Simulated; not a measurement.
# MgAs (quartet): PBE, r2SCAN, PBE0, B3LYP, wB97X-V over a scan of the distance As1–Mg2, cc-pVTZ

Aim: run MgAs (quartet) with these functionals over a scan of the distance As1–Mg2, and hold them against the top wave-function level at the same points.

Computed with an electronic-structure code, Gaussian basis. Level: cc-pVTZ, all electrons in the functionals.

The runs, in order: PBE, r2SCAN, PBE0, B3LYP, wB97X-V, at 2.410 Å; 2.643 Å; 2.923 Å; 3.611 Å; 4.956 Å; 7.057 Å.

21 further runs of the same task are left out: 6 for a known fault of the program, 1 for a mislabelled method, 11 that didn't finish, 3 set aside as unsound or not needed.

## Step 1: The system

The geometry derives from a PBE0/def2-TZVP stationary point (not a proven minimum). One bond is set to the value named and the two fragments are kept rigid. No spin-orbit coupling is included. The filled d shell of As may be among the frozen orbitals whatever the setting's name suggests; the logs give the count.

2 atoms, charge 0, spin multiplicity 4.

Atoms are counted from 1 here; the program's logs count them from 0.

Bond lengths: As1–Mg2 2.643 Å.

Coordinates:

```xyz
2

As    0.0000    0.0000    0.0000
Mg    0.0000    0.0000    2.6432
```

No dispersion term is added; wB97X-V holds VV10 nonlocal correlation. B3LYP takes the VWN-RPA correlation.

The geometry shown and the zero of energy belong to the point 2.643 Å. The yardstick, UCCSDT(Q), and other wave-function levels (R restricted, U unrestricted, valence and pair active spaces) come from earlier runs.

## Step 2: PBE, 2.410 Å

in.yaml

```yaml
crystal:
  periodic: [false, false, false]
  atoms:
    - {symbol: As, position_ang: [0.000000, 0.000000, 0.000000]}
    - {symbol: Mg, position_ang: [0.000000, 0.000000, 2.410000]}
basis:
  gaussian: {orbitals: cc-pVTZ}
magnetization: {spin_polarized: true, initial_magnetization: 3}
hamiltonian: {xc: {name: PBE}}
output: {orbitals: {seedname: orbitals}}
```

Started as:

```bash
> dft run in.yaml --threads 1 --pin off --events-out ev --progress --plain --max-ram 2393MiB
```

What it wrote, shortened:

```text
Functional definition: PBE
  name "PBE"
  cite "Perdew, Burke & Ernzerhof, Phys. Rev. Lett. 77, 3865 (1996) doi:10.1103/PhysRevLett.77.3865"
  parent pbe
[...]
645 factors; their error is unknown
[...]
mean field -66272.89724014 eV, -2435.4840521920 hartree, gradient 1.3e-5 eV, S^2 3.753439; 0 other end points of the search recorded, 0 dependent functions left out
reference -66272.89727696 eV, -2435.4840535452 hartree; 24, 21 occupied and 53, 56 virtual orbitals, 645 factors
Total energy: -66272.89727696 eV, -2435.4840535452 hartree
```

It took 3.8 s on 1 thread of Intel Xeon at 2.50GHz, shared host.

From the report: ⟨S²⟩ of the determinant 3.753 (pure quartet: 3.75).

## Step 3: PBE, 2.643 Å

in.yaml, as its differences from that of step 2:

```diff
@@ -4,3 +4,3 @@
     - {symbol: As, position_ang: [0.000000, 0.000000, 0.000000]}
-    - {symbol: Mg, position_ang: [0.000000, 0.000000, 2.410000]}
+    - {symbol: Mg, position_ang: [0.000000, 0.000000, 2.643200]}
 basis:
```

The command is unchanged.

What it wrote, shortened:

```text
Functional definition: PBE
  name "PBE"
  cite "Perdew, Burke & Ernzerhof, Phys. Rev. Lett. 77, 3865 (1996) doi:10.1103/PhysRevLett.77.3865"
  parent pbe
[...]
645 factors; their error is unknown
[...]
mean field -66273.07592766 eV, -2435.4906188372 hartree, gradient 2.1e-5 eV, S^2 3.755607; 3 other end points of the search recorded, 0 dependent functions left out
reference -66273.07596474 eV, -2435.4906202000 hartree; 24, 21 occupied and 53, 56 virtual orbitals, 645 factors
Total energy: -66273.07596474 eV, -2435.4906202000 hartree
```

Run time: 7.5 s. Hardware: 1 thread of Intel Xeon at 2.50GHz, shared host.

From the report: ⟨S²⟩ of the determinant 3.756 (pure quartet: 3.75).

## Step 4: PBE, 2.923 Å

in.yaml, as its differences from that of step 3:

```diff
@@ -4,3 +4,3 @@
     - {symbol: As, position_ang: [0.000000, 0.000000, 0.000000]}
-    - {symbol: Mg, position_ang: [0.000000, 0.000000, 2.643200]}
+    - {symbol: Mg, position_ang: [0.000000, 0.000000, 2.923000]}
 basis:
```

Same command.

What it wrote, shortened:

```text
Functional definition: PBE
  name "PBE"
  cite "Perdew, Burke & Ernzerhof, Phys. Rev. Lett. 77, 3865 (1996) doi:10.1103/PhysRevLett.77.3865"
  parent pbe
[...]
645 factors; their error is unknown
[...]
mean field -66272.99294193 eV, -2435.4875691677 hartree, gradient 5.7e-5 eV, S^2 3.759950; 0 other end points of the search recorded, 0 dependent functions left out
reference -66272.99297879 eV, -2435.4875705224 hartree; 24, 21 occupied and 53, 56 virtual orbitals, 645 factors
Total energy: -66272.99297879 eV, -2435.4875705224 hartree
```

Wall time 3.9 s (1 thread of Intel Xeon at 2.50GHz, shared host).

From the report: ⟨S²⟩ of the determinant 3.760 (pure quartet: 3.75).

From 2.643 Å: +1.9 kcal/mol.

## Step 5: PBE, 3.611 Å

in.yaml, as its differences from that of step 4:

```diff
@@ -4,3 +4,3 @@
     - {symbol: As, position_ang: [0.000000, 0.000000, 0.000000]}
-    - {symbol: Mg, position_ang: [0.000000, 0.000000, 2.923000]}
+    - {symbol: Mg, position_ang: [0.000000, 0.000000, 3.611000]}
 basis:
```

Launched as before.

What it wrote, shortened:

```text
Functional definition: PBE
  name "PBE"
  cite "Perdew, Burke & Ernzerhof, Phys. Rev. Lett. 77, 3865 (1996) doi:10.1103/PhysRevLett.77.3865"
  parent pbe
[...]
645 factors; their error is unknown
[...]
mean field -66272.58145777 eV, -2435.4724474041 hartree, gradient 2.0e-5 eV, S^2 3.764922; 5 other end points of the search recorded, 0 dependent functions left out
reference -66272.58149448 eV, -2435.4724487529 hartree; 24, 21 occupied and 53, 56 virtual orbitals, 645 factors
Total energy: -66272.58149448 eV, -2435.4724487529 hartree
```

Run time: 16 s. Hardware: 1 thread of Intel Xeon at 2.50GHz, shared host.

From the report: ⟨S²⟩ of the determinant 3.765 (pure quartet: 3.75).

From 2.643 Å: +11.4 kcal/mol.

## Step 6: PBE, 4.956 Å

in.yaml, as its differences from that of step 5:

```diff
@@ -4,3 +4,3 @@
     - {symbol: As, position_ang: [0.000000, 0.000000, 0.000000]}
-    - {symbol: Mg, position_ang: [0.000000, 0.000000, 3.611000]}
+    - {symbol: Mg, position_ang: [0.000000, 0.000000, 4.956000]}
 basis:
```

Launched as before.

What it wrote, shortened:

```text
Functional definition: PBE
  name "PBE"
  cite "Perdew, Burke & Ernzerhof, Phys. Rev. Lett. 77, 3865 (1996) doi:10.1103/PhysRevLett.77.3865"
  parent pbe
[...]
645 factors; their error is unknown
[...]
mean field -66272.30297688 eV, -2435.4622134199 hartree, gradient 2.0e-5 eV, S^2 3.751205; 4 other end points of the search recorded, 0 dependent functions left out
reference -66272.30301659 eV, -2435.4622148792 hartree; 24, 21 occupied and 53, 56 virtual orbitals, 645 factors
Total energy: -66272.30301659 eV, -2435.4622148792 hartree
```

Run time: 16 s. Hardware: 1 thread of Intel Xeon at 2.50GHz, shared host.

From the report: ⟨S²⟩ of the determinant 3.751 (pure quartet: 3.75).

From 2.643 Å: +17.8 kcal/mol.

## Step 7: PBE, 7.057 Å

in.yaml, as its differences from that of step 6:

```diff
@@ -4,3 +4,3 @@
     - {symbol: As, position_ang: [0.000000, 0.000000, 0.000000]}
-    - {symbol: Mg, position_ang: [0.000000, 0.000000, 4.956000]}
+    - {symbol: Mg, position_ang: [0.000000, 0.000000, 7.057000]}
 basis:
```

Same command.

What it wrote, shortened:

```text
Functional definition: PBE
  name "PBE"
  cite "Perdew, Burke & Ernzerhof, Phys. Rev. Lett. 77, 3865 (1996) doi:10.1103/PhysRevLett.77.3865"
  parent pbe
[...]
645 factors; their error is unknown
[...]
mean field -66272.26974000 eV, -2435.4609919871 hartree, gradient 2.2e-5 eV, S^2 3.750503; 2 other end points of the search recorded, 0 dependent functions left out
reference -66272.26978551 eV, -2435.4609936595 hartree; 24, 21 occupied and 53, 56 virtual orbitals, 645 factors
Total energy: -66272.26978551 eV, -2435.4609936595 hartree
```

Run time: 13 s. Hardware: 1 thread of Intel Xeon at 2.50GHz, shared host.

From the report: ⟨S²⟩ of the determinant 3.751 (pure quartet: 3.75).

From 2.643 Å: +18.6 kcal/mol.

## Step 8: r2SCAN, 2.410 Å

in.yaml

```yaml
crystal:
  periodic: [false, false, false]
  atoms:
    - {symbol: As, position_ang: [0.000000, 0.000000, 0.000000]}
    - {symbol: Mg, position_ang: [0.000000, 0.000000, 2.410000]}
basis:
  gaussian: {orbitals: cc-pVTZ}
magnetization: {spin_polarized: true, initial_magnetization: 3}
hamiltonian: {xc: {name: r2SCAN}}
output: {forces: true}
```

Same command.

What it wrote, shortened:

```text
Functional definition: r2SCAN
  name "r2SCAN"
  cite "Furness, Kaplan, Ning, Perdew & Sun, J. Phys. Chem. Lett. 11, 8208 (2020) doi:10.1021/acs.jpclett.0c02405"
  cite "Furness, Kaplan, Ning, Perdew & Sun, J. Phys. Chem. Lett. 11, 9248 (2020) doi:10.1021/acs.jpclett.0c03077"
  parent r2scan
[...]
645 factors; their error is unknown
[...]
mean field -66284.46574294 eV, -2435.9091868285 hartree, gradient 5.6e-5 eV, S^2 3.757839; 1 other end points of the search recorded, 0 dependent functions left out
[...]
reference -66284.46576240 eV, -2435.9091875438 hartree; 24, 21 occupied and 53, 56 virtual orbitals, 645 factors
Total energy: -66284.46576240 eV, -2435.9091875438 hartree
Atom 0 at     0.000000     0.000000     0.000000 Å, force     0.000000    -0.000000    -1.555996 eV/Å
Atom 1 at     0.000000     0.000000     2.410000 Å, force    -0.000000     0.000000     1.555996 eV/Å
Dipole moment:    -0.000000     0.000000     0.286454 e Å
```

It took 10 s on 1 thread of Intel Xeon at 2.50GHz, shared host.

From the report: ⟨S²⟩ of the determinant 3.758 (pure quartet: 3.75).

## Step 9: r2SCAN, 2.643 Å

in.yaml

```yaml
crystal:
  periodic: [false, false, false]
  atoms:
    - {symbol: As, position_ang: [0.000000, 0.000000, 0.000000]}
    - {symbol: Mg, position_ang: [0.000000, 0.000000, 2.643200]}
basis:
  gaussian: {orbitals: cc-pVTZ}
magnetization: {spin_polarized: true, initial_magnetization: 3}
hamiltonian: {xc: {name: r2SCAN}}
```

Launched as before.

What it wrote, shortened:

```text
Functional definition: r2SCAN
  name "r2SCAN"
  cite "Furness, Kaplan, Ning, Perdew & Sun, J. Phys. Chem. Lett. 11, 8208 (2020) doi:10.1021/acs.jpclett.0c02405"
  cite "Furness, Kaplan, Ning, Perdew & Sun, J. Phys. Chem. Lett. 11, 9248 (2020) doi:10.1021/acs.jpclett.0c03077"
  parent r2scan
[...]
645 factors; their error is unknown
[...]
mean field -66284.62005108 eV, -2435.9148575478 hartree, gradient 1.7e-5 eV, S^2 3.763035; 1 other end points of the search recorded, 0 dependent functions left out
reference -66284.62007076 eV, -2435.9148582712 hartree; 24, 21 occupied and 53, 56 virtual orbitals, 645 factors
Total energy: -66284.62007076 eV, -2435.9148582712 hartree
```

Run time: 9 s. Hardware: 1 thread of Intel Xeon at 2.50GHz, shared host.

From the report: ⟨S²⟩ of the determinant 3.763 (pure quartet: 3.75).

## Step 10: r2SCAN, 2.923 Å

in.yaml

```yaml
crystal:
  periodic: [false, false, false]
  atoms:
    - {symbol: As, position_ang: [0.000000, 0.000000, 0.000000]}
    - {symbol: Mg, position_ang: [0.000000, 0.000000, 2.923000]}
basis:
  gaussian: {orbitals: cc-pVTZ}
magnetization: {spin_polarized: true, initial_magnetization: 3}
hamiltonian: {xc: {name: r2SCAN}}
output: {forces: true}
```

Same command.

What it wrote, shortened:

```text
Functional definition: r2SCAN
  name "r2SCAN"
  cite "Furness, Kaplan, Ning, Perdew & Sun, J. Phys. Chem. Lett. 11, 8208 (2020) doi:10.1021/acs.jpclett.0c02405"
  cite "Furness, Kaplan, Ning, Perdew & Sun, J. Phys. Chem. Lett. 11, 9248 (2020) doi:10.1021/acs.jpclett.0c03077"
  parent r2scan
[...]
645 factors; their error is unknown
[...]
mean field -66284.49981336 eV, -2435.9104388933 hartree, gradient 2.9e-5 eV, S^2 3.774772; 0 other end points of the search recorded, 0 dependent functions left out
[...]
reference -66284.49983372 eV, -2435.9104396415 hartree; 24, 21 occupied and 53, 56 virtual orbitals, 645 factors
Total energy: -66284.49983372 eV, -2435.9104396415 hartree
Atom 0 at     0.000000     0.000000     0.000000 Å, force    -0.000000    -0.000000     0.697769 eV/Å
Atom 1 at     0.000000     0.000000     2.923000 Å, force     0.000000    -0.000000    -0.697769 eV/Å
Dipole moment:    -0.000000    -0.000000     0.441946 e Å
```

Run time: 9 s. Hardware: 1 thread of Intel Xeon at 2.50GHz, shared host.

From the report: ⟨S²⟩ of the determinant 3.775 (pure quartet: 3.75).

From 2.643 Å: +2.8 kcal/mol.

## Step 11: r2SCAN, 3.611 Å

in.yaml, as its differences from that of step 10:

```diff
@@ -4,3 +4,3 @@
     - {symbol: As, position_ang: [0.000000, 0.000000, 0.000000]}
-    - {symbol: Mg, position_ang: [0.000000, 0.000000, 2.923000]}
+    - {symbol: Mg, position_ang: [0.000000, 0.000000, 3.611000]}
 basis:
```

Same command.

What it wrote, shortened:

```text
Functional definition: r2SCAN
  name "r2SCAN"
  cite "Furness, Kaplan, Ning, Perdew & Sun, J. Phys. Chem. Lett. 11, 8208 (2020) doi:10.1021/acs.jpclett.0c02405"
  cite "Furness, Kaplan, Ning, Perdew & Sun, J. Phys. Chem. Lett. 11, 9248 (2020) doi:10.1021/acs.jpclett.0c03077"
  parent r2scan
[...]
645 factors; their error is unknown
[...]
mean field -66284.00366213 eV, -2435.8922056720 hartree, gradient 2.3e-5 eV, S^2 3.798122; 1 other end points of the search recorded, 0 dependent functions left out
[...]
reference -66284.00368501 eV, -2435.8922065127 hartree; 24, 21 occupied and 53, 56 virtual orbitals, 645 factors
Total energy: -66284.00368501 eV, -2435.8922065127 hartree
Atom 0 at     0.000000     0.000000     0.000000 Å, force     0.000000    -0.000000     0.559093 eV/Å
Atom 1 at     0.000000     0.000000     3.611000 Å, force     0.000000     0.000000    -0.559093 eV/Å
Dipole moment:    -0.000000     0.000000     0.400737 e Å
```

Wall time 12 s (1 thread of Intel Xeon at 2.50GHz, shared host).

From the report: ⟨S²⟩ of the determinant 3.798 (pure quartet: 3.75).

From 2.643 Å: +14.2 kcal/mol.

## Step 12: r2SCAN, 4.956 Å

in.yaml, as its differences from that of step 11:

```diff
@@ -4,3 +4,3 @@
     - {symbol: As, position_ang: [0.000000, 0.000000, 0.000000]}
-    - {symbol: Mg, position_ang: [0.000000, 0.000000, 3.611000]}
+    - {symbol: Mg, position_ang: [0.000000, 0.000000, 4.956000]}
 basis:
```

Launched as before.

What it wrote, shortened:

```text
Functional definition: r2SCAN
  name "r2SCAN"
  cite "Furness, Kaplan, Ning, Perdew & Sun, J. Phys. Chem. Lett. 11, 8208 (2020) doi:10.1021/acs.jpclett.0c02405"
  cite "Furness, Kaplan, Ning, Perdew & Sun, J. Phys. Chem. Lett. 11, 9248 (2020) doi:10.1021/acs.jpclett.0c03077"
  parent r2scan
[...]
645 factors; their error is unknown
[...]
mean field -66283.72258861 eV, -2435.8818764105 hartree, gradient 1.6e-5 eV, S^2 3.752332; 9 other end points of the search recorded, 0 dependent functions left out
[...]
reference -66283.72261453 eV, -2435.8818773631 hartree; 24, 21 occupied and 53, 56 virtual orbitals, 645 factors
Total energy: -66283.72261453 eV, -2435.8818773631 hartree
Atom 0 at     0.000000     0.000000     0.000000 Å, force    -0.000000    -0.000000     0.037994 eV/Å
Atom 1 at     0.000000     0.000000     4.956000 Å, force    -0.000000     0.000000    -0.037994 eV/Å
Dipole moment:     0.000000     0.000000     0.043574 e Å
```

Wall time 40 s (1 thread of Intel Xeon at 2.50GHz, shared host).

From the report: ⟨S²⟩ of the determinant 3.752 (pure quartet: 3.75).

From 2.643 Å: +20.7 kcal/mol.

## Step 13: r2SCAN, 7.057 Å

in.yaml, as its differences from that of step 12:

```diff
@@ -4,3 +4,3 @@
     - {symbol: As, position_ang: [0.000000, 0.000000, 0.000000]}
-    - {symbol: Mg, position_ang: [0.000000, 0.000000, 4.956000]}
+    - {symbol: Mg, position_ang: [0.000000, 0.000000, 7.057000]}
 basis:
```

The command is unchanged.

What it wrote, shortened:

```text
Functional definition: r2SCAN
  name "r2SCAN"
  cite "Furness, Kaplan, Ning, Perdew & Sun, J. Phys. Chem. Lett. 11, 8208 (2020) doi:10.1021/acs.jpclett.0c02405"
  cite "Furness, Kaplan, Ning, Perdew & Sun, J. Phys. Chem. Lett. 11, 9248 (2020) doi:10.1021/acs.jpclett.0c03077"
  parent r2scan
[...]
645 factors; their error is unknown
[...]
mean field -66283.70275282 eV, -2435.8811474588 hartree, gradient 4.6e-5 eV, S^2 3.750693; 3 other end points of the search recorded, 0 dependent functions left out
[...]
reference -66283.70278255 eV, -2435.8811485511 hartree; 24, 21 occupied and 53, 56 virtual orbitals, 645 factors
Total energy: -66283.70278255 eV, -2435.8811485511 hartree
Atom 0 at     0.000000     0.000000     0.000000 Å, force    -0.000000     0.000000     0.000859 eV/Å
Atom 1 at     0.000000     0.000000     7.057000 Å, force     0.000000     0.000000    -0.000859 eV/Å
Dipole moment:     0.000000     0.000000    -0.000349 e Å
```

Wall time 23 s (1 thread of Intel Xeon at 2.50GHz, shared host).

From the report: ⟨S²⟩ of the determinant 3.751 (pure quartet: 3.75).

From 2.643 Å: +21.2 kcal/mol.

## Step 14: PBE0, 2.410 Å

in.yaml

```yaml
crystal:
  periodic: [false, false, false]
  atoms:
    - {symbol: As, position_ang: [0.000000, 0.000000, 0.000000]}
    - {symbol: Mg, position_ang: [0.000000, 0.000000, 2.410000]}
basis:
  gaussian: {orbitals: cc-pVTZ}
magnetization: {spin_polarized: true, initial_magnetization: 3}
hamiltonian: {xc: {name: PBE0}}
output: {forces: true, orbitals: {seedname: orbitals}}
```

Same command.

What it wrote, shortened:

```text
Functional definition: PBE0
  name "PBE0"
  cite "Adamo & Barone, J. Chem. Phys. 110, 6158 (1999) doi:10.1063/1.478522"
  cite "Perdew, Burke & Ernzerhof, Phys. Rev. Lett. 77, 3865 (1996) doi:10.1103/PhysRevLett.77.3865"
  parent pbe
[...]
484 factors; integrals over basis functions are off by at most 9.7e-4 eV
[...]
mean field -66275.23778341 eV, -2435.5700655707 hartree, gradient 4.8e-5 eV, S^2 3.755951; 1 other end points of the search recorded, 0 dependent functions left out
[...]
reference -66275.23781142 eV, -2435.5700666001 hartree; 24, 21 occupied and 53, 56 virtual orbitals, 484 factors
Total energy: -66275.23781142 eV, -2435.5700666001 hartree
Atom 0 at     0.000000     0.000000     0.000000 Å, force     0.000000    -0.000000    -1.539132 eV/Å
Atom 1 at     0.000000     0.000000     2.410000 Å, force    -0.000000     0.000000     1.539132 eV/Å
Dipole moment:    -0.000000     0.000000     0.265837 e Å
```

It took 9.5 s on 1 thread of Intel Xeon at 2.50GHz, shared host.

From the report: ⟨S²⟩ of the determinant 3.756 (pure quartet: 3.75).

## Step 15: PBE0, 2.643 Å

in.yaml

```yaml
crystal:
  periodic: [false, false, false]
  atoms:
    - {symbol: As, position_ang: [0.000000, 0.000000, 0.000000]}
    - {symbol: Mg, position_ang: [0.000000, 0.000000, 2.643200]}
basis:
  gaussian: {orbitals: cc-pVTZ}
magnetization: {spin_polarized: true, initial_magnetization: 3}
hamiltonian: {xc: {name: PBE0}}
output: {orbitals: {seedname: orbitals}}
```

Launched as before.

What it wrote, shortened:

```text
Functional definition: PBE0
  name "PBE0"
  cite "Adamo & Barone, J. Chem. Phys. 110, 6158 (1999) doi:10.1063/1.478522"
  cite "Perdew, Burke & Ernzerhof, Phys. Rev. Lett. 77, 3865 (1996) doi:10.1103/PhysRevLett.77.3865"
  parent pbe
[...]
483 factors; integrals over basis functions are off by at most 1.1e-3 eV
[...]
mean field -66275.39151145 eV, -2435.5757149719 hartree, gradient 8.5e-5 eV, S^2 3.760463; 1 other end points of the search recorded, 0 dependent functions left out
reference -66275.39153953 eV, -2435.5757160038 hartree; 24, 21 occupied and 53, 56 virtual orbitals, 483 factors
Total energy: -66275.39153953 eV, -2435.5757160038 hartree
```

It took 6.5 s on 1 thread of Intel Xeon at 2.50GHz, shared host.

From the report: ⟨S²⟩ of the determinant 3.760 (pure quartet: 3.75).

## Step 16: PBE0, 2.923 Å

in.yaml

```yaml
crystal:
  periodic: [false, false, false]
  atoms:
    - {symbol: As, position_ang: [0.000000, 0.000000, 0.000000]}
    - {symbol: Mg, position_ang: [0.000000, 0.000000, 2.923000]}
basis:
  gaussian: {orbitals: cc-pVTZ}
magnetization: {spin_polarized: true, initial_magnetization: 3}
hamiltonian: {xc: {name: PBE0}}
output: {forces: true, orbitals: {seedname: orbitals}}
```

The command is unchanged.

What it wrote, shortened:

```text
Functional definition: PBE0
  name "PBE0"
  cite "Adamo & Barone, J. Chem. Phys. 110, 6158 (1999) doi:10.1063/1.478522"
  cite "Perdew, Burke & Ernzerhof, Phys. Rev. Lett. 77, 3865 (1996) doi:10.1103/PhysRevLett.77.3865"
  parent pbe
[...]
481 factors; integrals over basis functions are off by at most 1.2e-3 eV
[...]
mean field -66275.28208098 eV, -2435.5716934763 hartree, gradient 2.2e-5 eV, S^2 3.770222; 0 other end points of the search recorded, 0 dependent functions left out
[...]
reference -66275.28210876 eV, -2435.5716944973 hartree; 24, 21 occupied and 53, 56 virtual orbitals, 481 factors
Total energy: -66275.28210876 eV, -2435.5716944973 hartree
Atom 0 at     0.000000     0.000000     0.000000 Å, force     0.000000     0.000000     0.631262 eV/Å
Atom 1 at     0.000000     0.000000     2.923000 Å, force    -0.000000     0.000000    -0.631262 eV/Å
Dipole moment:    -0.000000    -0.000000     0.391479 e Å
```

Run time: 8.5 s. Hardware: 1 thread of Intel Xeon at 2.50GHz, shared host.

From the report: ⟨S²⟩ of the determinant 3.770 (pure quartet: 3.75).

From 2.643 Å: +2.5 kcal/mol.

## Step 17: PBE0, 3.611 Å

in.yaml, as its differences from that of step 16:

```diff
@@ -4,3 +4,3 @@
     - {symbol: As, position_ang: [0.000000, 0.000000, 0.000000]}
-    - {symbol: Mg, position_ang: [0.000000, 0.000000, 2.923000]}
+    - {symbol: Mg, position_ang: [0.000000, 0.000000, 3.611000]}
 basis:
```

The command is unchanged.

What it wrote, shortened:

```text
Functional definition: PBE0
  name "PBE0"
  cite "Adamo & Barone, J. Chem. Phys. 110, 6158 (1999) doi:10.1063/1.478522"
  cite "Perdew, Burke & Ernzerhof, Phys. Rev. Lett. 77, 3865 (1996) doi:10.1103/PhysRevLett.77.3865"
  parent pbe
[...]
475 factors; integrals over basis functions are off by at most 1.3e-3 eV
[...]
mean field -66274.86951733 eV, -2435.5565320418 hartree, gradient 2.3e-5 eV, S^2 3.778779; 0 other end points of the search recorded, 0 dependent functions left out
[...]
reference -66274.86954498 eV, -2435.5565330579 hartree; 24, 21 occupied and 53, 56 virtual orbitals, 475 factors
Total energy: -66274.86954498 eV, -2435.5565330579 hartree
Atom 0 at     0.000000     0.000000     0.000000 Å, force     0.000000     0.000000     0.416249 eV/Å
Atom 1 at     0.000000     0.000000     3.611000 Å, force     0.000000    -0.000000    -0.416249 eV/Å
Dipole moment:    -0.000000     0.000000     0.281260 e Å
```

Wall time 8 s (1 thread of Intel Xeon at 2.50GHz, shared host).

From the report: ⟨S²⟩ of the determinant 3.779 (pure quartet: 3.75).

From 2.643 Å: +12.0 kcal/mol.

(Continued in part 2 of 2.)
